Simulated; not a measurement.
# C₁₀H₁₀O₂: one molecule under many settings, part 2 of 2

Gaussian basis; the settings change from run to run. Earlier steps stand in the parts before.

**8. LC-wPBE/def2-TZVPP**

Set apart from the defaults: high accuracy.

Contents of in.yaml:

```yaml
crystal:
  periodic: [false, false, false]
  atoms:
    - {symbol: C, position_ang: [-0.090808, 0.077510, -3.461939]}
    - {symbol: C, position_ang: [-0.831919, -0.433106, -2.263610]}
    - {symbol: O, position_ang: [-1.042124, -1.603354, -2.069364]}
    - {symbol: C, position_ang: [-1.309780, 0.625877, -1.278000]}
    - {symbol: C, position_ang: [-0.146912, 1.110374, -0.424974]}
    - {symbol: O, position_ang: [0.505114, 2.064523, -0.785004]}
    - {symbol: C, position_ang: [0.171416, 0.378430, 0.826058]}
    - {symbol: C, position_ang: [-0.392502, -0.858807, 1.131450]}
    - {symbol: C, position_ang: [-0.038330, -1.511077, 2.301632]}
    - {symbol: C, position_ang: [0.863487, -0.926806, 3.177858]}
    - {symbol: C, position_ang: [1.427372, 0.307788, 2.878789]}
    - {symbol: C, position_ang: [1.089415, 0.953162, 1.705093]}
    - {symbol: H, position_ang: [-0.802775, 0.567004, -4.134217]}
    - {symbol: H, position_ang: [0.392983, -0.744502, -3.985842]}
    - {symbol: H, position_ang: [0.635716, 0.838466, -3.166871]}
    - {symbol: H, position_ang: [-2.108649, 0.201175, -0.673207]}
    - {symbol: H, position_ang: [-1.669500, 1.498182, -1.825263]}
    - {symbol: H, position_ang: [-1.081014, -1.333142, 0.442732]}
    - {symbol: H, position_ang: [-0.468661, -2.479176, 2.529168]}
    - {symbol: H, position_ang: [1.131410, -1.435548, 4.097005]}
    - {symbol: H, position_ang: [2.133460, 0.762502, 3.563818]}
    - {symbol: H, position_ang: [1.523400, 1.910525, 1.443285]}
basis:
  gaussian: {orbitals: def2-TZVPP}
hamiltonian: {xc: {name: LC-wPBE}}
accuracy: high
output: {forces: true}
```

Started as:

```
dft run in.yaml --threads 4 --pin off --events-out ev --progress --plain --max-ram 66560MiB --backend cuda --devices 0, --max-vram 37GiB
```

The program printed:

```text
Functional definition: LC-wPBE
  name "LC-wPBE"
  cite "Vydrov & Scuseria, J. Chem. Phys. 125, 234109 (2006) doi:10.1063/1.2409292"
  cite "Heyd & Scuseria, J. Chem. Phys. 120, 7274 (2004) doi:10.1063/1.1668634"
  cite "Ernzerhof & Perdew, J. Chem. Phys. 109, 3313 (1998) doi:10.1063/1.476928"
  cite "Perdew, Burke & Ernzerhof, Phys. Rev. Lett. 77, 3865 (1996) doi:10.1103/PhysRevLett.77.3865"
  parent pbe
  parameter omega = 0.4/bohr
  exchange = pbe_x_sr(omega) + exact_x_lr(omega)
  correlation = pbe_c
9304 factors; integrals over basis functions are off by at most 1.7e-7 eV
1357 factors; integrals over basis functions are off by at most 2.6e-9 eV
mean field evaluation 1: about -14612.3628 eV, gradient 7.3e1 eV
mean field evaluation 2: about -14613.8169 eV, gradient 7.5e1 eV
mean field evaluation 4: about -14622.3966 eV, gradient 3.9e0 eV
mean field evaluation 8: about -14622.4247 eV, gradient 3.6e-1 eV
mean field evaluation 16: about -14622.4252 eV, gradient 5.4e-4 eV
mean field -14622.42524060 eV, -537.3642161561 hartree, gradient 9.6e-8 eV, S^2 0.000000; 0 other end points of the search recorded, 0 dependent functions left out
the calculation of the forces begins
reference -14622.42524060 eV, -537.3642161561 hartree; 43, 43 occupied and 469, 469 virtual orbitals, 9304 factors
Total energy: -14622.42524060 eV, -537.3642161561 hartree
Atom 0 at    -0.090808     0.077510    -3.461939 Å, force     0.002269     0.039850    -0.086481 eV/Å
Atom 1 at    -0.831919    -0.433106    -2.263610 Å, force     0.010366    -0.008088     0.053645 eV/Å
Atom 2 at    -1.042124    -1.603354    -2.069364 Å, force     0.003255     0.136313    -0.043093 eV/Å
Atom 3 at    -1.309780     0.625877    -1.278000 Å, force     0.010701     0.012568    -0.019892 eV/Å
Atom 4 at    -0.146912     1.110374    -0.424974 Å, force     0.009008     0.150526    -0.222775 eV/Å
Atom 5 at     0.505114     2.064523    -0.785004 Å, force    -0.147519    -0.197371     0.087449 eV/Å
Atom 6 at     0.171416     0.378430     0.826058 Å, force     0.132901    -0.180829     0.379834 eV/Å
Atom 7 at    -0.392502    -0.858807     1.131450 Å, force     0.166456     0.161243     0.062734 eV/Å
Atom 8 at    -0.038330    -1.511077     2.301632 Å, force     0.092701     0.169827     0.013290 eV/Å
Atom 9 at     0.863487    -0.926806     3.177858 Å, force    -0.059732     0.098660    -0.190849 eV/Å
Atom 10 at     1.427372     0.307788     2.878789 Å, force    -0.117888    -0.102358    -0.088530 eV/Å
Atom 11 at     1.089415     0.953162     1.705093 Å, force    -0.133594    -0.179514    -0.016866 eV/Å
Atom 12 at    -0.802775     0.567004    -4.134217 Å, force     0.053921    -0.058218     0.063649 eV/Å
Atom 13 at     0.392983    -0.744502    -3.985842 Å, force    -0.028983     0.050764     0.038077 eV/Å
Atom 14 at     0.635716     0.838466    -3.166871 Å, force    -0.051173    -0.076995    -0.013338 eV/Å
Atom 15 at    -2.108649     0.201175    -0.673207 Å, force     0.047642     0.039056    -0.028674 eV/Å
Atom 16 at    -1.669500     1.498182    -1.825263 Å, force     0.016333    -0.065073     0.026127 eV/Å
Atom 17 at    -1.081014    -1.333142     0.442732 Å, force     0.018014     0.007510     0.029282 eV/Å
Atom 18 at    -0.468661    -2.479176     2.529168 Å, force     0.013167     0.031721    -0.007038 eV/Å
Atom 19 at     1.131410    -1.435548     4.097005 Å, force    -0.007245     0.015345    -0.031071 eV/Å
Atom 20 at     2.133460     0.762502     3.563818 Å, force    -0.022431    -0.015607    -0.023805 eV/Å
Atom 21 at     1.523400     1.910525     1.443285 Å, force    -0.008169    -0.029328     0.018324 eV/Å
Dipole moment:    -0.113614     0.042556     0.180503 e Å
```

It took 24 s on 1 × H100 (card shared with other runs) with 4 threads of AMD EPYC 7R13, shared host; peak host memory 2.4 GiB.

Largest force 0.441 eV/Å, dipole 1.04 D.

**9. RPBE/def2-SVP**

Options: multiplicity 3, finite nuclei, D4 dispersion.

Changes to in.yaml since step 8:

```diff
@@ -26,5 +26,5 @@
 basis:
-  gaussian: {orbitals: def2-TZVPP}
-hamiltonian: {xc: {name: LC-wPBE}}
-accuracy: high
+  gaussian: {orbitals: def2-SVP, nuclear_model: gaussian}
+magnetization: {spin_polarized: true, initial_magnetization: 2}
+hamiltonian: {xc: {name: RPBE}, dispersion: d4}
 output: {forces: true}
```

Started as:

```
dft run in.yaml --threads 4 --pin off --events-out ev --progress --plain --max-ram 66560MiB --backend cpu
```

The program printed (excerpt; [...] marks lines left out):

```text
Functional definition: RPBE
  name "RPBE"
  cite "Hammer, Hansen & Nørskov, Phys. Rev. B 59, 7413 (1999) doi:10.1103/PhysRevB.59.7413"
  cite "Perdew, Burke & Ernzerhof, Phys. Rev. Lett. 77, 3865 (1996) doi:10.1103/PhysRevLett.77.3865"
[...]
2446 factors; their error is unknown
[...]
mean field -14614.21428258 eV, -537.0624690147 hartree, gradient 1.1e-5 eV, S^2 2.005789; 10 other end points of the search recorded, 0 dependent functions left out
[...]
reference -14614.21432502 eV, -537.0624705743 hartree; 44, 42 occupied and 174, 176 virtual orbitals, 2446 factors
Total energy: -14616.60808634 eV, -537.1504396803 hartree
Atom 0 at    -0.090808     0.077510    -3.461939 Å, force     0.114160     0.044384     0.060103 eV/Å
Atom 1 at    -0.831919    -0.433106    -2.263610 Å, force     0.719172     2.371233    -0.276805 eV/Å
[...]
Atom 12 at    -0.802775     0.567004    -4.134217 Å, force    -0.367388     0.253420    -0.377796 eV/Å
Atom 13 at     0.392983    -0.744502    -3.985842 Å, force     0.290988    -0.410285    -0.295854 eV/Å
Atom 14 at     0.635716     0.838466    -3.166871 Å, force     0.402314     0.354569     0.121890 eV/Å
Atom 15 at    -2.108649     0.201175    -0.673207 Å, force    -0.456227    -0.091022     0.506018 eV/Å
Atom 16 at    -1.669500     1.498182    -1.825263 Å, force    -0.403569     0.479750    -0.445559 eV/Å
Atom 17 at    -1.081014    -1.333142     0.442732 Å, force    -0.285907    -0.255906    -0.274319 eV/Å
Atom 18 at    -0.468661    -2.479176     2.529168 Å, force    -0.291881    -0.521452     0.121976 eV/Å
Atom 19 at     1.131410    -1.435548     4.097005 Å, force     0.161876    -0.282583     0.488053 eV/Å
Atom 20 at     2.133460     0.762502     3.563818 Å, force     0.407246     0.266038     0.363834 eV/Å
Atom 21 at     1.523400     1.910525     1.443285 Å, force     0.260623     0.497104    -0.049784 eV/Å
Dipole moment:    -0.178899     0.101065    -0.278862 e Å
```

It took 18 s on 4 threads of AMD EPYC 7R13, shared host.

Largest force 5.121 eV/Å, dipole 1.66 D, ⟨S²⟩ 2.006.

**10. wPBEh/aug-pcseg-2**

Options: charge +1, multiplicity 2, a point charge of 0.50 e beside it, relativity set to none, high accuracy.

Changes to in.yaml since step 9:

```diff
@@ -26,5 +26,7 @@
 basis:
-  gaussian: {orbitals: def2-SVP, nuclear_model: gaussian}
-magnetization: {spin_polarized: true, initial_magnetization: 2}
-hamiltonian: {xc: {name: RPBE}, dispersion: d4}
+  gaussian: {orbitals: aug-pcseg-2, point_charges: [{charge: 0.50, position_ang: [6.206, -0.154, 0.583]}]}
+total_charge: 1
+magnetization: {spin_polarized: true, initial_magnetization: 1}
+hamiltonian: {xc: {name: wPBEh}, pseudopotentials: {relativity: none}}
+accuracy: high
 output: {forces: true}
```

Started as:

```
dft run in.yaml --threads 4 --pin off --events-out ev --progress --plain --max-ram 66560MiB --backend cuda --devices 0, --max-vram 37GiB
```

The program printed (excerpt; [...] marks lines left out):

```text
Functional definition: wPBEh
  name "wPBEh"
  cite "Heyd, Scuseria & Ernzerhof, J. Chem. Phys. 118, 8207 (2003) doi:10.1063/1.1564060"
  cite "Krukau, Vydrov, Izmaylov & Scuseria, J. Chem. Phys. 125, 224106 (2006) doi:10.1063/1.2404663"
  cite "Heyd & Scuseria, J. Chem. Phys. 120, 7274 (2004) doi:10.1063/1.1668634"
  cite "Ernzerhof & Perdew, J. Chem. Phys. 109, 3313 (1998) doi:10.1063/1.476928"
  cite "Perdew, Burke & Ernzerhof, Phys. Rev. Lett. 77, 3865 (1996) doi:10.1103/PhysRevLett.77.3865"
  parent pbe
[...]
11334 factors; integrals over basis functions are off by at most 1.8e-8 eV
298 factors; integrals over basis functions are off by at most 2.1e-9 eV
[...]
mean field -14606.80748987 eV, -536.7902744031 hartree, gradient 7.8e-8 eV, S^2 0.768480; 9 other end points of the search recorded, 5 dependent functions left out
[...]
Atom 12 at    -0.802775     0.567004    -4.134217 Å, force    -0.049888    -0.036388     0.056937 eV/Å
Atom 13 at     0.392983    -0.744502    -3.985842 Å, force    -0.045306     0.044305     0.023025 eV/Å
Atom 14 at     0.635716     0.838466    -3.166871 Å, force    -0.061638    -0.045666     0.045247 eV/Å
Atom 15 at    -2.108649     0.201175    -0.673207 Å, force     0.026329     0.157034     0.156613 eV/Å
Atom 16 at    -1.669500     1.498182    -1.825263 Å, force    -0.093203    -0.121939    -0.189500 eV/Å
Atom 17 at    -1.081014    -1.333142     0.442732 Å, force    -0.014771    -0.008821     0.164479 eV/Å
Atom 18 at    -0.468661    -2.479176     2.529168 Å, force    -0.062887     0.092394     0.016273 eV/Å
Atom 19 at     1.131410    -1.435548     4.097005 Å, force    -0.024192     0.027981    -0.049845 eV/Å
Atom 20 at     2.133460     0.762502     3.563818 Å, force    -0.049132    -0.009931    -0.044026 eV/Å
Atom 21 at     1.523400     1.910525     1.443285 Å, force    -0.002078     0.007837     0.126482 eV/Å
Dipole moment:    -0.347727     0.031674    -0.245746 e Å
```

It took 1.8 min on 1 × H100 (card shared with other runs) with 4 threads of AMD EPYC 7R13, shared host; peak host memory 3.5 GiB.

Largest force 1.039 eV/Å, ⟨S²⟩ 0.768.

**11. The runs in one table**

```
             level  charge  multiplicity               geometry  functions  energy (eV)     time
       RPBE/6-31G*       0             1   scaled, point charge        200   -14629.791    2.6 s
 SVWN5/aug-cc-pVDZ       0             1                relaxed        366   -14502.645    4.2 s
 r2SCAN50/def2-SVP       0             1                relaxed        218   -14604.729     10 s
   PBEsol/def2-SVP      -1             2                 shaken        218   -14531.622     12 s
    wB97/def2-TZVP       0             1                relaxed        432   -14629.789    7.5 s
 wB97/ANO-RCC-VTZP       0             1                relaxed        500   -14637.372  1.8 min
LC-wPBE/def2-TZVPP       0             1                relaxed        512   -14622.425     24 s
     RPBE/def2-SVP       0             3                relaxed        218   -14616.608     18 s
 wPBEh/aug-pcseg-2       1             2  relaxed, point charge        782   -14606.808  1.8 min
```

**12. What came out**

What follows sums up all 2 parts.

| quantity | value |
| --- | --- |
| runs | 9 |
| quickest | RPBE/6-31G*, 2.6 s |
| slowest | wPBEh/aug-pcseg-2, 1.8 min |
| spread of total energies, same state and geometry | 134.7 eV |
| dipole, same state and geometry | 1.04 to 1.09 D |

wPBEh/aug-pcseg-2 took 43 times as long as RPBE/6-31G*. The jobs differ in tasks and options as well as level. Total energies at one charge and spin differ by 135 eV between levels, so only differences within one level mean anything. At the PBE0-D4/def2-TZVP geometry and in the same state, runs without warnings or point charges leave forces up to 1.15 eV/Å (r2SCAN50/def2-SVP). At that geometry and state the dipole changes by 5 % between the lowest and highest value.
